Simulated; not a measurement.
# CH₅BFNO: one molecule under many settings, part 2 of 2

Gaussian basis; the settings change from run to run. Earlier steps stand in the parts before.

## Step 9: PBE/ANO-RCC-VTZP

Set apart from the defaults: coordinates scaled by 1.12, D3(BJ) dispersion.

The input, in.yaml:

```yaml
crystal:
  periodic: [false, false, false]
  atoms:
    - {symbol: C, position_ang: [-1.437731, -0.582126, 0.377564]}
    - {symbol: N, position_ang: [0.150959, -0.277628, 0.341829]}
    - {symbol: B, position_ang: [0.868568, 0.708522, -0.652690]}
    - {symbol: O, position_ang: [2.371086, 0.994816, -0.684214]}
    - {symbol: F, position_ang: [0.045560, 1.445372, -1.665958]}
    - {symbol: H, position_ang: [-1.935959, -0.275369, 1.454844]}
    - {symbol: H, position_ang: [-1.989026, 0.073583, -0.490778]}
    - {symbol: H, position_ang: [-1.679177, -1.765363, 0.166666]}
    - {symbol: H, position_ang: [0.754822, -0.838540, 1.109050]}
    - {symbol: H, position_ang: [2.944082, 0.459388, 0.047046]}
basis:
  gaussian: {orbitals: ANO-RCC-VTZP}
hamiltonian: {xc: {name: PBE}, dispersion: d3bj}
output: {forces: true}
```

Started as:

```console
> dft run in.yaml --threads 4 --pin off --events-out ev --progress --plain --max-ram 10444MiB
```

Standard output:

```text
Functional definition: PBE
  name "PBE"
  cite "Perdew, Burke & Ernzerhof, Phys. Rev. Lett. 77, 3865 (1996) doi:10.1103/PhysRevLett.77.3865"
  parent pbe
  parameter kappa = 0.804
  parameter beta = 0.06672455060314922
  exchange = pbe_x(kappa = kappa, mu = beta*pi^2/3)
  correlation = pbe_c(beta = beta)
1440 factors; their error is unknown
mean field evaluation 1: about -8037.5039 eV, gradient 8.2e1 eV
mean field evaluation 2: about -7990.6776 eV, gradient 1.6e2 eV
mean field evaluation 4: about -8049.8293 eV, gradient 1.4e1 eV
mean field evaluation 8: about -8050.1953 eV, gradient 1.9e-1 eV
mean field evaluation 16: about -8050.1651 eV, gradient 5.2e-3 eV
mean field -8050.16505967 eV, -295.8381093451 hartree, gradient 3.3e-5 eV, S^2 0.000000; 0 other end points of the search recorded, 0 dependent functions left out
the calculation of the forces begins
reference -8050.16512326 eV, -295.8381116817 hartree; 20, 20 occupied and 200, 200 virtual orbitals, 1440 factors
Total energy: -8050.30600078 eV, -295.8432888353 hartree
Relativity: scalar
Atom 0 at    -1.437731    -0.582126     0.377564 Å, force    -0.086356     0.138884    -0.178103 eV/Å
Atom 1 at     0.150959    -0.277628     0.341829 Å, force     0.506372     0.496802    -0.470856 eV/Å
Atom 2 at     0.868568     0.708522    -0.652690 Å, force    -0.175813    -0.340367     0.357905 eV/Å
Atom 3 at     2.371086     0.994816    -0.684214 Å, force    -2.099248    -2.188873     2.106655 eV/Å
Atom 4 at     0.045560     1.445372    -1.665958 Å, force     2.375706    -2.079803     2.870301 eV/Å
Atom 5 at    -1.935959    -0.275369     1.454844 Å, force     1.369214    -0.676674    -2.493982 eV/Å
Atom 6 at    -1.989026     0.073583    -0.490778 Å, force     1.529727    -1.502353     2.042835 eV/Å
Atom 7 at    -1.679177    -1.765363     0.166666 Å, force     0.774077     2.777029     0.491784 eV/Å
Atom 8 at     0.754822    -0.838540     1.109050 Å, force    -1.901782     1.747613    -2.394156 eV/Å
Atom 9 at     2.944082     0.459388     0.047046 Å, force    -2.291897     1.627743    -2.332382 eV/Å
Dipole moment:    -0.024711    -0.535351     0.612511 e Å
```

It took 4.5 s on 4 threads of Arm Neoverse V1, shared host.

Largest force 4.267 eV/Å, dipole 3.91 D.

## Step 10: PBE0-DH/6-31G

This run has atoms shaken by 0.08 Å, finite nuclei.

The input, in.yaml:

```yaml
crystal:
  periodic: [false, false, false]
  atoms:
    - {symbol: C, position_ang: [-1.216658, -0.591409, 0.249606]}
    - {symbol: N, position_ang: [0.253247, -0.388613, 0.282316]}
    - {symbol: B, position_ang: [0.697238, 0.525080, -0.550219]}
    - {symbol: O, position_ang: [2.186222, 0.956173, -0.652937]}
    - {symbol: F, position_ang: [-0.036803, 1.307711, -1.517707]}
    - {symbol: H, position_ang: [-1.773836, -0.362593, 1.377174]}
    - {symbol: H, position_ang: [-1.789423, 0.065833, -0.434921]}
    - {symbol: H, position_ang: [-1.591217, -1.560768, 0.258129]}
    - {symbol: H, position_ang: [0.597783, -0.704872, 0.961884]}
    - {symbol: H, position_ang: [2.527506, 0.316807, -0.033595]}
basis:
  gaussian: {orbitals: 6-31G, nuclear_model: gaussian}
hamiltonian: {xc: {name: PBE0-DH}}
output: {forces: true}
```

Same command.

Standard output:

```text
Functional definition: PBE0-DH
  name "PBE0-DH"
  cite "Brémond & Adamo, J. Chem. Phys. 135, 024106 (2011) doi:10.1063/1.3604569"
  cite "Perdew, Burke & Ernzerhof, Phys. Rev. Lett. 77, 3865 (1996) doi:10.1103/PhysRevLett.77.3865"
  parameter a = 1/2
  parameter c = 1/8
  exchange = (1 - a)*pbe_x + a*exact_x
  correlation = (1 - c)*pbe_c + c*(mp2_os + mp2_ss)
695 factors; integrals over basis functions are off by at most 2.2e-4 eV
mean field evaluation 1: about -8029.5016 eV, gradient 5.2e1 eV
mean field evaluation 2: about -8029.4888 eV, gradient 5.2e1 eV
mean field evaluation 4: about -8034.5394 eV, gradient 5.1e0 eV
mean field evaluation 8: about -8034.5887 eV, gradient 2.6e-1 eV
mean field evaluation 16: about -8034.5889 eV, gradient 3.3e-5 eV
mean field -8034.58890140 eV, -295.2656960865 hartree, gradient 1.3e-6 eV, S^2 0.000000; 0 other end points of the search recorded, 0 dependent functions left out
5 core orbitals not correlated: weight in the atoms' cores, before any rotation towards them, 1.000 or more for the frozen orbitals, at most 0.000 for the correlated occupied ones
reference -8034.58891215 eV, -295.2656964815 hartree; 15, 15 occupied and 35, 35 virtual orbitals, 695 factors
second order -17.14861649 eV of doubles, -0.00000000 eV of singles
the calculation of the forces begins
Total energy: -8036.73248921 eV, -295.3444714856 hartree
Atom 0 at    -1.216658    -0.591409     0.249606 Å, force    -2.217004     2.393050     4.208683 eV/Å
Atom 1 at     0.253247    -0.388613     0.282316 Å, force   -10.834804     3.788912   -10.788908 eV/Å
Atom 2 at     0.697238     0.525080    -0.550219 Å, force     4.918338     6.054789    -5.223303 eV/Å
Atom 3 at     2.186222     0.956173    -0.652937 Å, force    -4.450250    -1.287432     0.405850 eV/Å
Atom 4 at    -0.036803     1.307711    -1.517707 Å, force     0.503425    -1.751398     1.833057 eV/Å
Atom 5 at    -1.773836    -0.362593     1.377174 Å, force     2.001817     0.306701    -2.718514 eV/Å
Atom 6 at    -1.789423     0.065833    -0.434921 Å, force     0.985897    -0.557026     0.167905 eV/Å
Atom 7 at    -1.591217    -1.560768     0.258129 Å, force     0.212242    -2.334690    -1.271518 eV/Å
Atom 8 at     0.597783    -0.704872     0.961884 Å, force     7.191697    -6.222581    12.767758 eV/Å
Atom 9 at     2.527506     0.316807    -0.033595 Å, force     1.688642    -0.390324     0.618989 eV/Å
Dipole moment:    -0.319240    -0.770037     0.794833 e Å
```

Wall time 1.6 s (4 threads of Arm Neoverse V1, shared host).

Largest force 15.920 eV/Å, dipole 5.53 D.

## Step 11: The runs in one table

| level | charge | multiplicity | geometry | functions | energy (eV) | time |
| --- | --- | --- | --- | --- | --- | --- |
| BLYP/aug-cc-pVTZ | 1 | 2 | relaxed | 345 | -8045.147 | 4.2 s |
| r2SCAN/def2-TZVP | 0 | 1 | relaxed | 185 | -8052.219 | 2.3 s |
| RPBE/STO-3G | -1 | 2 | relaxed | 30 | -7934.310 | 0.9 s |
| B3LYP5/cc-pVTZ-DK | 0 | 1 | shaken | 220 | -8053.589 | 2.9 s |
| B2GP-PLYP/def2-TZVPP | 0 | 1 | scaled | 225 | -8048.803 | 11 s |
| PBE/def2-mTZVPP | 0 | 1 | relaxed | 135 | -8046.828 | 1.9 s |
| wB97X-V/pcseg-2 | 1 | 2 | relaxed | 220 | -8043.810 | 50 s |
| PBE/ANO-RCC-VTZP | 0 | 1 | scaled | 220 | -8050.306 | 4.5 s |
| PBE0-DH/6-31G | 0 | 1 | shaken | 55 | -8036.732 | 1.6 s |

## Step 12: Outcome

This closing draws on all 2 parts.

| quantity | value |
| --- | --- |
| runs | 9 |
| quickest | RPBE/STO-3G, 0.9 s |
| slowest | wB97X-V/pcseg-2, 50 s |
| spread of total energies, same state and geometry | 5.4 eV |

**Reading.** wB97X-V/pcseg-2 took 56 times as long as RPBE/STO-3G. The jobs differ in tasks and options as well as level. The totals spread over 5 eV; they can't be compared across methods or bases. At the PBE0-D4/def2-TZVP geometry and in the same state, the sound runs without point charges leave forces up to 0.67 eV/Å (PBE/def2-mTZVPP), against 22.5 eV/Å where the atoms were moved.
